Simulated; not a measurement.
# Zr3N2: lattice vibrations and screening

The task, for Zr3N2: relax the cell, tighten the relaxation for response calculations, compute the phonons at Γ and, if it has a gap, its response to an electric field and read the electric field gradients at the nuclei.

Method: DFT LDA, scalar-relativistic, plane waves, PAW.

### Step 1. The starting structure

The structure is trigonal, space group R-3c (No. 167). Conventional cell: a = 5.650 Å, b = 5.650 Å, c = 15.708 Å, α = 90.00°, β = 90.00°, γ = 120.00°. Around Zr (site symmetry 2) lie 4 N at 2.27 to 2.30 Å. N (site symmetry 3) is surrounded by 6 Zr at 2.27 to 2.30 Å.

Coordinates:

```
Zr N
1.0
     2.82512    1.63109    5.23597
    -2.82512    1.63109    5.23597
     0.00000   -3.26217    5.23597
Zr N
6 4
Direct
  0.42480 0.07520 0.75000
  0.07520 0.75000 0.42480
  0.75000 0.42480 0.07520
  0.25000 0.57520 0.92480
  0.92480 0.25000 0.57520
  0.57520 0.92480 0.25000
  0.33852 0.33852 0.33852
  0.16148 0.16148 0.16148
  0.83852 0.83852 0.83852
  0.66148 0.66148 0.66148
```

The structure comes from the Materials Project (structure only).

### Step 2. Quick check of gap, pressure and forces

The input, input.yaml:

```yaml
crystal:
  lattice:
    - [2.8251241387, 1.631086182, 5.2359669055]
    - [-2.8251241387, 1.631086182, 5.2359669055]
    - [0.0, -3.262172364, 5.2359669055]
  atoms:
    - { symbol: Zr, position: [0.42479813, 0.07520187, 0.75] }
    - { symbol: Zr, position: [0.07520187, 0.75, 0.42479813] }
    - { symbol: Zr, position: [0.75, 0.42479813, 0.07520187] }
    - { symbol: Zr, position: [0.25, 0.57520187, 0.92479813] }
    - { symbol: Zr, position: [0.92479812, 0.25, 0.57520187] }
    - { symbol: Zr, position: [0.57520187, 0.92479813, 0.25] }
    - { symbol: "N", position: [0.3385208, 0.3385208, 0.3385208] }
    - { symbol: "N", position: [0.1614792, 0.1614792, 0.1614792] }
    - { symbol: "N", position: [0.8385208, 0.8385208, 0.8385208] }
    - { symbol: "N", position: [0.6614792, 0.6614792, 0.6614792] }
basis:
  ecutwfc: 420
kpoints:
  mp_grid: { grid: [6, 6, 6] }
hamiltonian:
  xc: lda
scf:
  occupations: { method: gaussian, width: 0.1 }
output:
  forces: true
  stress: true
  eigenvalues: true
```

Started as:

```bash
> dft run input.yaml --threads 4 --pin off --max-ram 12288MiB --backend cpu --events-out ev --progress --plain --runs-dir out
```

Standard output, shortened:

```text
Warning: RAYON_NUM_THREADS=4 ignored (pool sized by the plan → 4); use --threads N
[...]
Pseudopotentials: kind: paw
Pseudopotential: Zr, paw, valence charge 12, recommended cutoff 420 eV (normal), Zr.paw
Pseudopotential: N, paw, valence charge 5, recommended cutoff 420 eV (normal), N.paw
Functional definition: SPW92
[...]
Crystal: 10 atoms, lattice volume = 144.765 Å³
Basis set: ecut = 420 eV, 2843 PW (Γ)
Bands: 56, of which v1, the nominal top of the filled ones, is band 46 counted from 1 (45 counted from 0)
Symmetry: 12 space group operations
Space group: R-3c (ITA 167), of the structure as read, at distance tolerance 5.3e-5 Å
k-points: 32 of 216
[...]
Entropy (-TS):   -0.021786 eV (-2.179 meV/atom)
Fermi energy:    15.290359 eV
[...]
--- Forces (eV/Å), atoms counted from 1 ---
  atom   1  Zr     0.16347196     0.00000000     0.00000000
  atom   2  Zr    -0.08173598    -0.14157087    -0.00000000
  atom   3  Zr    -0.08173598     0.14157087     0.00000000
  atom   4  Zr     0.08173598    -0.14157087    -0.00000000
  atom   5  Zr     0.08173598     0.14157087     0.00000000
  atom   6  Zr    -0.16347196     0.00000000     0.00000000
  atom   7  N      0.00000000     0.00000000     0.03520905
  atom   8  N      0.00000000     0.00000000    -0.03520905
[...]
--- Stress (GPa, compression-positive) ---
       -9.623881       0.000000       0.000000
        0.000000      -9.623881       0.000000
        0.000000       0.000000      -9.199749
  P = ⅓ Tr σ = -9.4825 GPa (-94.825 kbar)
--- Band table (eV; the first three rows and the last of 32) ---
[...]
```

It took 3.5 s on 4 threads of Oxide Virtual Turin-like (Zen 5), shared host; peak memory 0.68 GiB.

From the probe: pressure -9.5 GPa, largest force 0.16 eV/Å, gap on this mesh none (metal). With stress or forces this large, a rough relaxation on a coarse mesh goes ahead of the careful one.

### Step 3. A loose first relaxation

Edit input.yaml of step 2 so:

```diff
@@ -28 +28,6 @@
   eigenvalues: true
+relax:
+  adjacent_minimum: "off"
+  f_tol: 0.05
+  max_steps: 80
+  cell: { stress_tol: 0.5 }
```

Started as:

```bash
> dft run input.yaml --threads 4 --pin off --max-ram 12288MiB --backend cpu --events-out ev --progress --plain --runs-dir out
```

Standard output:

```text
Warning: RAYON_NUM_THREADS=4 ignored (pool sized by the plan → 4); use --threads N
Engine: dft, x86_64-unknown-linux-gnu
[... 4 set-up lines as earlier in the session ...]
  exchange = slater_x
  correlation = pw_c
Crystal: 10 atoms, lattice volume = 144.765 Å³
Basis set: ecut = 420 eV, 2843 PW (Γ)
Bands: 56, of which v1, the nominal top of the filled ones, is band 46 counted from 1 (45 counted from 0)
[... 2 set-up lines as earlier in the session ...]
k-points: 32 of 216
Non-local potential: Zr, projectors of the file, l = 0: 3, l = 1: 2, l = 2: 2, l = 3: 2
Non-local potential: N, projectors of the file, l = 0: 2, l = 1: 2, l = 2: 1
PAW form: soft (Blöchl's): semilocal exchange-correlation on the pseudo side does not see the compensation charge
PAW frozen core: Zr, regenerated for the run's functional, and the local potential with it (the file was generated under x = pbe(κ = 0.804, μ = 0.2195149727645171), c = pbe(β = 0.06672455060314922))
PAW frozen core: N, regenerated for the run's functional, and the local potential with it (the file was generated under x = pbe(κ = 0.804, μ = 0.2195149727645171), c = pbe(β = 0.06672455060314922))
PAW one-centre angular grid: Zr, 590 points (default); XC on 64 Gauss nodes
PAW one-centre angular grid: N, 110 points (default); XC on 64 Gauss nodes
Initial density: superposition of atomic densities (neutral atoms: chi_scale 0, normalization atom), corrected by the library's trained network
Initial wavefunctions: pseudopotential atomic-orbital guess
Functional: x = slater, c = lda
SCF iter   1: F=—  HF=-25976.439973 eV  |F-HF|=—  |Δ(HF+E_count)|=         —  Δρ=6.49e-3  dr2=1.97e-2  ethr=1.77e-3  ⟨swp⟩=5.4  Hψ=6987  notcnv=0
preconditioner: auto → Kerker (q_TF=auto, 2.530 Å⁻¹)  [metal: Δε(μ)=0.046 eV  Ē_g=17.026 eV  σ=0.100 eV  W_gap=0.25  n_scr=46 (ndim 8)  ℏωp=27.6 eV  f_vac=0.000  D(μ)=4.36/eV (n_scr^D=26)]
SCF iter   2: F=—  HF=-25976.436608 eV  |F-HF|=—  |Δ(HF+E_count)|=   3.36e-3  Δρ=3.67e-3  dr2=6.99e-3  ethr=2.14e-5  ⟨swp⟩=1.9  Hψ=2745  notcnv=0
SCF iter   3: F=—  HF=-25976.435887 eV  |F-HF|=—  |Δ(HF+E_count)|=   7.21e-4  Δρ=5.08e-4  dr2=3.91e-4  ethr=7.60e-6  ⟨swp⟩=2.0  Hψ=2931  notcnv=0
SCF iter   4: F=—  HF=-25976.435822 eV  |F-HF|=—  |Δ(HF+E_count)|=   6.52e-5  Δρ=2.16e-4  dr2=6.15e-5  ethr=4.25e-7  ⟨swp⟩=2.0  Hψ=2249  notcnv=0
SCF iter   5: F=—  HF=-25976.436049 eV  |F-HF|=—  |Δ(HF+E_count)|=   2.27e-4  Δρ=5.30e-5  dr2=4.58e-6  ethr=6.69e-8  ⟨swp⟩=2.0  Hψ=2240  notcnv=0
SCF iter   6: F=—  HF=-25976.436048 eV  |F-HF|=—  |Δ(HF+E_count)|=   1.11e-6  Δρ=1.12e-5  dr2=1.34e-7  ethr=4.97e-9  ⟨swp⟩=2.0  Hψ=2328  notcnv=0
SCF iter   7: F=-25976.436048 eV  HF=-25976.436048 eV  |F-HF|=5.52e-9  |Δ(HF+E_count)|=   2.14e-8  Δρ=2.77e-6  dr2=1.25e-8  ethr=1.09e-10  ⟨swp⟩=9.3  Hψ=6148  notcnv=0
SCF 1 converged in 7 iterations: F = -25976.436048 eV  dr2 = 1.25e-8
relax step   1: F+E_penalty+E_count = -25976.43604814 eV  Δ(F+E_penalty+E_count) = +0.000e0 eV  max|allowed force component| = 1.635e-1 eV/Å  Δτ_max = 0.0000 Å  P = -9.483 GPa  Ω = 144.765 Å³  (7 SCF iters, dr2 threshold 1.00e-7 eV, accepted)
Crystal: 10 atoms, lattice volume = 131.943 Å³
Basis set: ecut = 420 eV, 2555 PW (Γ)
Initial density: handed on by an earlier stage of this run
Initial wavefunctions: those handed on with the density
iter 1 solved again at ethr=2.00e-4 eV; its pass at ethr=3.10e-3 eV (dr2=1.84e-1 eV) is discarded
SCF iter   1: F=—  HF=-25976.478833 eV  |F-HF|=—  |Δ(HF+E_count)|=         —  Δρ=1.16e-2  dr2=1.84e-1  ethr=2.00e-4  ⟨swp⟩=1.0  Hψ=8454  notcnv=0
preconditioner: auto → Kerker (q_TF=auto, 2.569 Å⁻¹)  [metal: Δε(μ)=0.039 eV  Ē_g=17.278 eV  σ=0.100 eV  W_gap=0.21  n_scr=34 (ndim 8)  ℏωp=28.9 eV  f_vac=0.000  D(μ)=4.77/eV (n_scr^D=34)]
SCF iter   2: F=—  HF=-25976.436806 eV  |F-HF|=—  |Δ(HF+E_count)|=   4.20e-2  Δρ=2.00e-3  dr2=3.81e-3  ethr=2.00e-4  ⟨swp⟩=2.1  Hψ=2776  notcnv=0
SCF iter   3: F=—  HF=-25976.435973 eV  |F-HF|=—  |Δ(HF+E_count)|=   8.33e-4  Δρ=1.14e-3  dr2=1.39e-3  ethr=4.14e-6  ⟨swp⟩=1.0  Hψ=1792  notcnv=0
SCF iter   4: F=—  HF=-25976.435513 eV  |F-HF|=—  |Δ(HF+E_count)|=   4.59e-4  Δρ=1.40e-4  dr2=2.13e-5  ethr=1.52e-6  ⟨swp⟩=3.0  Hψ=3214  notcnv=0
SCF iter   5: F=—  HF=-25976.435747 eV  |F-HF|=—  |Δ(HF+E_count)|=   2.33e-4  Δρ=2.61e-5  dr2=1.03e-6  ethr=2.31e-8  ⟨swp⟩=2.0  Hψ=2366  notcnv=0
SCF iter   6: F=-25976.435746 eV  HF=-25976.435746 eV  |F-HF|=6.37e-8  |Δ(HF+E_count)|=   2.02e-7  Δρ=7.08e-6  dr2=9.43e-8  ethr=1.09e-9  ⟨swp⟩=6.2  Hψ=6561  notcnv=0
SCF 2 converged in 6 iterations: F = -25976.435746 eV  dr2 = 9.43e-8
relax step   2: F+E_penalty+E_count = -25976.43574626 eV  Δ(F+E_penalty+E_count) = +3.019e-4 eV  max|allowed force component| = 7.924e-2 eV/Å  Δτ_max = 0.0114 Å  P = +11.535 GPa  Ω = 131.943 Å³  energy of the carried Pulay correction = +2.749e-2 eV  (6 SCF iters, dr2 threshold 1.00e-6 eV, rejected (line search))
Crystal: 10 atoms, lattice volume = 138.813 Å³
Basis set: ecut = 420 eV, 2723 PW (Γ)
iter 1 solved again at ethr=7.25e-5 eV; its pass at ethr=3.10e-3 eV (dr2=6.67e-2 eV) is discarded
SCF iter   1: F=—  HF=-25976.654210 eV  |F-HF|=—  |Δ(HF+E_count)|=         —  Δρ=6.97e-3  dr2=6.79e-2  ethr=7.25e-5  ⟨swp⟩=1.1  Hψ=8478  notcnv=0
preconditioner: auto → Kerker (q_TF=auto, 2.548 Å⁻¹)  [metal: Δε(μ)=0.025 eV  Ē_g=17.116 eV  σ=0.100 eV  W_gap=0.14  n_scr=34 (ndim 8)  ℏωp=28.2 eV  f_vac=0.000  D(μ)=4.28/eV (n_scr^D=26)]
SCF iter   2: F=—  HF=-25976.638607 eV  |F-HF|=—  |Δ(HF+E_count)|=   1.56e-2  Δρ=1.80e-3  dr2=5.83e-3  ethr=7.25e-5  ⟨swp⟩=2.0  Hψ=2387  notcnv=0
SCF iter   3: F=—  HF=-25976.637474 eV  |F-HF|=—  |Δ(HF+E_count)|=   1.13e-3  Δρ=1.01e-3  dr2=2.24e-3  ethr=6.34e-6  ⟨swp⟩=1.0  Hψ=1793  notcnv=0
SCF iter   4: F=—  HF=-25976.636749 eV  |F-HF|=—  |Δ(HF+E_count)|=   7.25e-4  Δρ=1.72e-4  dr2=6.66e-5  ethr=2.43e-6  ⟨swp⟩=2.0  Hψ=2383  notcnv=0
SCF iter   5: F=—  HF=-25976.636727 eV  |F-HF|=—  |Δ(HF+E_count)|=   2.14e-5  Δρ=3.43e-5  dr2=1.81e-6  ethr=7.24e-8  ⟨swp⟩=2.0  Hψ=2400  notcnv=0
SCF iter   6: F=—  HF=-25976.636968 eV  |F-HF|=—  |Δ(HF+E_count)|=   2.41e-4  Δρ=8.62e-6  dr2=1.30e-7  ethr=1.96e-9  ⟨swp⟩=2.0  Hψ=2471  notcnv=0
SCF iter   7: F=-25976.636968 eV  HF=-25976.636968 eV  |F-HF|=8.77e-10  |Δ(HF+E_count)|=   3.60e-8  Δρ=1.40e-6  dr2=2.47e-9  ethr=1.09e-11  ⟨swp⟩=6.0  Hψ=7038  notcnv=0
SCF 3 converged in 7 iterations: F = -25976.636968 eV  dr2 = 2.47e-9
relax step   3: F+E_penalty+E_count = -25976.63696795 eV  Δ(F+E_penalty+E_count) = -2.009e-1 eV  max|allowed force component| = 2.019e-1 eV/Å  Δτ_max = 0.0133 Å  P = -0.490 GPa  Ω = 138.813 Å³  energy of the carried Pulay correction = +1.245e-2 eV  (7 SCF iters, accepted)
Crystal: 10 atoms, lattice volume = 138.340 Å³
Basis set: ecut = 420 eV, 2699 PW (Γ)
iter 1 solved again at ethr=3.60e-6 eV; its pass at ethr=3.10e-3 eV (dr2=3.31e-3 eV) is discarded
SCF iter   1: F=—  HF=-25976.648650 eV  |F-HF|=—  |Δ(HF+E_count)|=         —  Δρ=1.32e-3  dr2=3.20e-3  ethr=3.60e-6  ⟨swp⟩=2.0  Hψ=7297  notcnv=0
preconditioner: auto → Kerker (q_TF=auto, 2.549 Å⁻¹)  [metal: Δε(μ)=0.024 eV  Ē_g=17.130 eV  σ=0.100 eV  W_gap=0.13  n_scr=34 (ndim 8)  ℏωp=28.2 eV  f_vac=0.000  D(μ)=4.41/eV (n_scr^D=26)]
SCF iter   2: F=—  HF=-25976.648005 eV  |F-HF|=—  |Δ(HF+E_count)|=   6.45e-4  Δρ=7.33e-4  dr2=1.29e-3  ethr=3.48e-6  ⟨swp⟩=1.0  Hψ=1792  notcnv=0
SCF iter   3: F=—  HF=-25976.647574 eV  |F-HF|=—  |Δ(HF+E_count)|=   4.31e-4  Δρ=1.35e-4  dr2=4.01e-5  ethr=1.40e-6  ⟨swp⟩=2.0  Hψ=2414  notcnv=0
SCF iter   4: F=—  HF=-25976.647794 eV  |F-HF|=—  |Δ(HF+E_count)|=   2.20e-4  Δρ=2.79e-5  dr2=9.36e-7  ethr=1.09e-9  ⟨swp⟩=5.2  Hψ=8536  notcnv=0
SCF iter   5: F=-25976.647794 eV  HF=-25976.647794 eV  |F-HF|=4.00e-7  |Δ(HF+E_count)|=   8.03e-8  Δρ=1.88e-5  dr2=4.72e-7  ethr=1.02e-9  ⟨swp⟩=2.0  Hψ=5823  notcnv=0
SCF 4 converged in 5 iterations: F = -25976.647794 eV  dr2 = 4.72e-7
relax step   4: F+E_penalty+E_count = -25976.64779393 eV  Δ(F+E_penalty+E_count) = -1.083e-2 eV  max|allowed force component| = 3.862e-3 eV/Å  Δτ_max = 0.0112 Å  P = +0.003 GPa  Ω = 138.340 Å³  energy of the carried Pulay correction = +1.346e-2 eV  (5 SCF iters, dr2 threshold 1.00e-6 eV, accepted)
Initial wavefunctions: pseudopotential atomic-orbital guess (no wavefunctions were taken with the density)
iter 1 solved again at ethr=5.61e-8 eV; its pass at ethr=3.10e-3 eV (dr2=5.16e-5 eV) is discarded
SCF iter   1: F=—  HF=-25976.636626 eV  |F-HF|=—  |Δ(HF+E_count)|=         —  Δρ=1.92e-4  dr2=7.04e-6  ethr=5.61e-8  ⟨swp⟩=3.2  Hψ=12066  notcnv=0
preconditioner: auto → Kerker (q_TF=auto, 2.549 Å⁻¹)  [metal: Δε(μ)=0.025 eV  Ē_g=17.133 eV  σ=0.100 eV  W_gap=0.14  n_scr=34 (ndim 8)  ℏωp=28.2 eV  f_vac=0.000  D(μ)=4.42/eV (n_scr^D=26)]
SCF iter   2: F=—  HF=-25976.636866 eV  |F-HF|=—  |Δ(HF+E_count)|=   2.40e-4  Δρ=9.82e-5  dr2=2.03e-6  ethr=7.65e-9  ⟨swp⟩=2.0  Hψ=2321  notcnv=0
SCF iter   3: F=—  HF=-25976.636866 eV  |F-HF|=—  |Δ(HF+E_count)|=   7.91e-7  Δρ=2.91e-5  dr2=1.58e-7  ethr=2.20e-9  ⟨swp⟩=2.0  Hψ=2128  notcnv=0
SCF iter   4: F=-25976.636867 eV  HF=-25976.636867 eV  |F-HF|=5.49e-10  |Δ(HF+E_count)|=   6.91e-8  Δρ=1.06e-6  dr2=1.19e-9  ethr=1.09e-11  ⟨swp⟩=4.4  Hψ=6502  notcnv=0
SCF 5 converged in 4 iterations: F = -25976.636867 eV  dr2 = 1.19e-9
relax step   5: F+E_penalty+E_count = -25976.63686653 eV  Δ(F+E_penalty+E_count) = +1.093e-2 eV  max|allowed force component| = 4.061e-3 eV/Å  Δτ_max = 0.0000 Å  P = -0.117 GPa  Ω = 138.340 Å³  stress off target by 1.98e-1 GPa  SCF on the basis re-selected at this cell (its energy is not comparable with the rows above)  (4 SCF iters)
basis re-selected at this cell: Δ(F+E_penalty+E_count) = +1.093e-2 eV, ΔP = -0.120 GPa vs the last step (what re-selecting the basis moved, of the pressure what is left beyond the Pulay correction that the steps carried, after the strain that the cell walked since its last selection, with what the two solves' SCF thresholds leave and, on support functions, any second-order correction that the steps lacked; it is no measure of the basis error at this ecutwfc). This SCF's stress stands 1.98e-1 GPa from its target on what of the cell is left free (relax.cell.stress_tol is 5.00e-1 GPa) and its largest allowed force component is 4.06e-3 eV/Å (relax.f_tol is 5.00e-2 eV/Å): within both
SCF converged after 4 iterations
Free energy (F): -25976.636867 eV
Harris-Foulkes:  -25976.636867 eV  (|F-HF|=5.49e-10)
Internal energy: -25976.614788 eV  (E = F + TS)
E sigma→0 (E₀):  -25976.625827 eV
Entropy (-TS):   -0.022079 eV (-2.208 meV/atom)
Fermi energy:    16.096362 eV
--- Per-component energies (eV) ---
  E_band       = -286.694333
  E_kinetic    = 2548.251512
  E_local      = -3903.404797  (includes V_loc(G=0)·N_el)
  E_nonlocal   = 684.140624
  E_hartree    = 1213.820509
  E_xc         = -1213.726946
  E_vxc        = -1464.645164  (∫ρ·V_xc dr)
  E_paw        = -17565.269829  (= ΣΔE_a)
  E_vpaw       = -578.677143  (= ΣTr[D̂ρ^β])
  E_aug_tail   = 0.000498  (compensation charges beyond the density's cutoff)
  E_ewald      = -7742.968940
  E_core_change = 2.542582  (= ΣΔE_core)
  E_smearing   = -0.022079  (= −TS)
  E_closure    = -0.000000  (closes the sum)
  Σ components = -25976.636867   (vs F -25976.636867, Δ=0.00e0)
--- Forces (eV/Å), atoms counted from 1 ---
  atom   1  Zr    -0.00005951    -0.00000000    -0.00000000
  atom   2  Zr     0.00002976     0.00005154     0.00000000
  atom   3  Zr     0.00002976    -0.00005154     0.00000000
  atom   4  Zr    -0.00002976     0.00005154    -0.00000000
  atom   5  Zr    -0.00002976    -0.00005154    -0.00000000
  atom   6  Zr     0.00005951     0.00000000     0.00000000
  atom   7  N     -0.00000000     0.00000000    -0.00406090
  atom   8  N     -0.00000000    -0.00000000     0.00406090
  atom   9  N      0.00000000     0.00000000    -0.00406090
  atom  10  N      0.00000000    -0.00000000     0.00406090
  max |Σ_I F_I| component: 4.62e-18 eV/Å
--- Stress (GPa, compression-positive) ---
       -0.076849      -0.000000      -0.000000
       -0.000000      -0.076849      -0.000000
       -0.000000      -0.000000      -0.198358
  P = ⅓ Tr σ = -0.1174 GPa (-1.174 kbar)
--- Band table (eV; the first three rows and the last of 32) ---
  k-point 0: bands = ["-32.3055", "-32.1280", "-32.1022", "-32.1022", "-32.0898", "-32.0898", "-11.2731", "-10.9945", "-10.8267", "-10.8267", "-10.6796", "-10.6796", "-10.6233", "-10.5287", "-10.4625", "-10.1120", "-10.1120", "-10.1088", "-10.1088", "-10.0123", "-10.0123", "-9.9000", "-9.9000", "-9.8894", "0.8617", "1.8334", "2.2762", "2.8761", "9.5871", "10.0689", "10.0689", "11.0015", "11.0015", "11.4241", "12.4162", "12.4439", "12.4439", "12.7314", "12.7314", "12.9123", "13.3488", "15.7948", "15.7948", "16.1625", "16.2365", "16.2365", "16.6526", "16.9309", "16.9309", "16.9697", "17.3908", "17.3908", "18.0150", "18.0150", "19.3375", "19.3375"]
  k-point 1: bands = ["-32.2915", "-32.1257", "-32.1141", "-32.1065", "-32.0925", "-32.0878", "-11.2290", "-11.0625", "-10.8927", "-10.7892", "-10.7462", "-10.6495", "-10.4726", "-10.4248", "-10.3780", "-10.2076", "-10.1348", "-10.1056", "-10.0819", "-10.0576", "-10.0452", "-9.9740", "-9.9087", "-9.9036", "1.0049", "1.8512", "2.2099", "2.7584", "9.7930", "10.1793", "10.2237", "10.8935", "11.0983", "11.3586", "12.1331", "12.2439", "12.3404", "12.6818", "12.7206", "12.7743", "13.6966", "15.3970", "15.5550", "15.7232", "15.9537", "16.0833", "16.7456", "16.9420", "17.0056", "17.0257", "17.6950", "18.1943", "18.2157", "18.3162", "19.1699", "19.1865"]
  k-point 2: bands = ["-32.2537", "-32.1538", "-32.1108", "-32.1108", "-32.1007", "-32.0895", "-11.1398", "-11.0607", "-11.0154", "-10.8259", "-10.6911", "-10.4471", "-10.4151", "-10.3023", "-10.2922", "-10.2708", "-10.2367", "-10.1779", "-10.1253", "-10.1198", "-10.0408", "-10.0349", "-9.9521", "-9.9388", "1.3645", "1.9237", "2.0350", "2.4547", "10.2870", "10.4530", "10.5368", "10.8830", "11.1205", "11.3217", "11.6722", "11.9112", "12.1424", "12.4488", "12.4813", "12.5330", "14.1456", "14.9858", "15.0971", "15.2048", "15.7317", "15.9671", "16.5461", "16.7998", "17.5250", "17.5506", "18.3646", "18.4370", "18.8668", "19.1293", "19.1353", "19.5744"]
  k-point 31: bands = ["-32.2177", "-32.2177", "-32.0961", "-32.0961", "-32.0961", "-32.0961", "-10.9597", "-10.9597", "-10.6427", "-10.6427", "-10.6427", "-10.6427", "-10.6106", "-10.6106", "-10.3462", "-10.3462", "-10.2279", "-10.2279", "-10.2279", "-10.2279", "-9.9598", "-9.9598", "-9.9598", "-9.9598", "1.7285", "1.7285", "2.1538", "2.1538", "10.8012", "10.8012", "10.9402", "10.9402", "10.9402", "10.9402", "11.9792", "11.9792", "11.9792", "11.9792", "12.0054", "12.0054", "15.0417", "15.0417", "15.5362", "15.5362", "15.5362", "15.5362", "17.0692", "17.0692", "18.1493", "18.1493", "18.1493", "18.1493", "19.7869", "19.7869", "19.7869", "19.7869"]
--- Relaxed structure (4 steps of the walk, 3 accepted, 1 SCFs on fresh bases) ---
  F+E_penalty+E_count = -25976.63686653 eV   max|allowed force component| = 4.061e-3 eV/Å   (the final SCF, on the basis selected at the relaxed cell)
  cell:  # Å, volume = 138.3400 Å³
    - [2.780737169412378, 1.6054593533058343, 5.16460509862552]
    - [-2.780737169412378, 1.6054593533058343, 5.16460509862552]
    - [-1.4426120217437607e-39, -3.210918706611669, 5.16460509862552]
  atoms:
    - { symbol: Zr, position: [0.4249853130213608, 0.07501468697863928, 0.7499999999999999] }
    - { symbol: Zr, position: [0.07501468697863933, 0.75, 0.42498531302136067] }
    - { symbol: Zr, position: [0.75, 0.42498531302136067, 0.07501468697863917] }
    - { symbol: Zr, position: [0.25, 0.5750146869786392, 0.9249853130213608] }
    - { symbol: Zr, position: [0.9249853130213608, 0.25, 0.5750146869786392] }
    - { symbol: Zr, position: [0.5750146869786392, 0.9249853130213608, 0.25] }
    - { symbol: N, position: [0.33865266578772873, 0.33865266578772873, 0.3386526657877286] }
    - { symbol: N, position: [0.16134733421227127, 0.16134733421227124, 0.16134733421227118] }
    - { symbol: N, position: [0.8386526657877287, 0.8386526657877287, 0.8386526657877287] }
    - { symbol: N, position: [0.6613473342122713, 0.6613473342122713, 0.6613473342122712] }
```

Run time: 16 s. Hardware: 4 threads of Oxide Virtual Turin-like (Zen 5), shared host; peak memory 0.7 GiB.

The steps of the relaxation:

| step | energy from step 1 (eV/cell) | largest force component (eV/Å) | pressure (GPa) | volume (Å³) |
| --- | --- | --- | --- | --- |
| 1 | 0.0000 | 0.1635 | -9.48 | 144.76 |
| 2 | 0.0003 | 0.0792 | 11.53 | 131.94 |
| 3 | -0.2009 | 0.2019 | -0.49 | 138.81 |
| 4 | -0.2117 | 0.0039 | 0.00 | 138.34 |
| 5 | -0.2008 | 0.0041 | -0.12 | 138.34 |

Step 1 is the start. Step 5 repeats the geometry before it on a plane-wave basis chosen anew for that cell, so its energy need not be comparable with the rows above. Step 2 was tried and not accepted.

Lengths and angles in the start's conventional setting:

|  | before | after | change |
| --- | --- | --- | --- |
| a (Å) | 5.650 | 5.561 | -1.6 % |
| b (Å) | 5.650 | 5.561 | -1.6 % |
| c (Å) | 15.708 | 15.494 | -1.4 % |
| volume (Å³/atom) | 14.48 | 13.83 | -4.4 % |
| shortest distance (Å) | 2.268 | 2.233 | -1.5 % |
| space group (0.01 Å) | R-3c | R-3c | same |

The run keeps the 12 symmetry operations of the start, so it could not have lowered the symmetry.

(Part 1 of 4 ends here.)
